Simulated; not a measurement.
Crystal: Si2Ru.

```
Ru Si
1.0
     0.00000    2.84129    2.84129
     2.84129    0.00000    2.84129
     2.84129    2.84129    0.00000
Ru Si
1 2
Direct
  0.00000 0.00000 0.00000
  0.75000 0.75000 0.75000
  0.25000 0.25000 0.25000
```

The cell comes from a database or a generator and needn't be the stable form of this composition.

```yaml
Program: an electronic-structure code
Task: relaxation of cell and atoms
Functional: RPBE
Dispersion: D3(BJ)
Potentials_or_basis: built-in PAW
Cutoff: "420 eV (not typed: the program's choice for these potentials)"
k_mesh: 8 × 8 × 8
Occupations: fermi-dirac, width 0.05 eV
Spin: no spin polarisation
```

At the start: volume 15.29 Å³/atom.

Problem. How do energy, volume and symmetry change on relaxing?

Solution. It ends after 5 steps and the volume is 13.49 Å³/atom (-11.8 %); space group Fm-3m (No. 225, to 0.05 Å).

Step by step:
```tsv
step	energy change (eV)	largest force (eV/Å)	volume (Å³)
1	0.0000	0.0000	45.88
2	-0.4001	0.0000	40.15
3	-0.4017	0.0000	40.54
4	-0.4018	0.0000	40.48
5	-0.3997	0.0000	40.48
```

Final structure:
```
Ru Si
1.0
     0.00000    2.72513    2.72513
     2.72513    0.00000    2.72513
     2.72513    2.72513    0.00000
Ru Si
1 2
Direct
  0.00000 0.00000 0.00000
  0.75000 0.75000 0.75000
  0.25000 0.25000 0.25000
```

Caveat: the plane-wave basis is chosen anew once the cell has moved, so the energies of steps on either side of that aren't comparable; pairwise dispersion overbinds metals, which lowers pressure and volume; the PAW data sets come from PBE, with cores solved anew for the run's functional, which leaves a small shift of forces and pressure.

The RPBE+D3(BJ) cell relaxation behind this (3 atoms in its input) took 4.2 s (wall time) on 2 threads of Arm Neoverse V1, with a peak memory of 0.32 GiB. The command was `dft run input.yaml --threads 2 --pin off --max-ram 5632MiB --backend cpu --events-out ev --progress --plain --runs-dir out`. The host was shared with other jobs. The program was a development build.
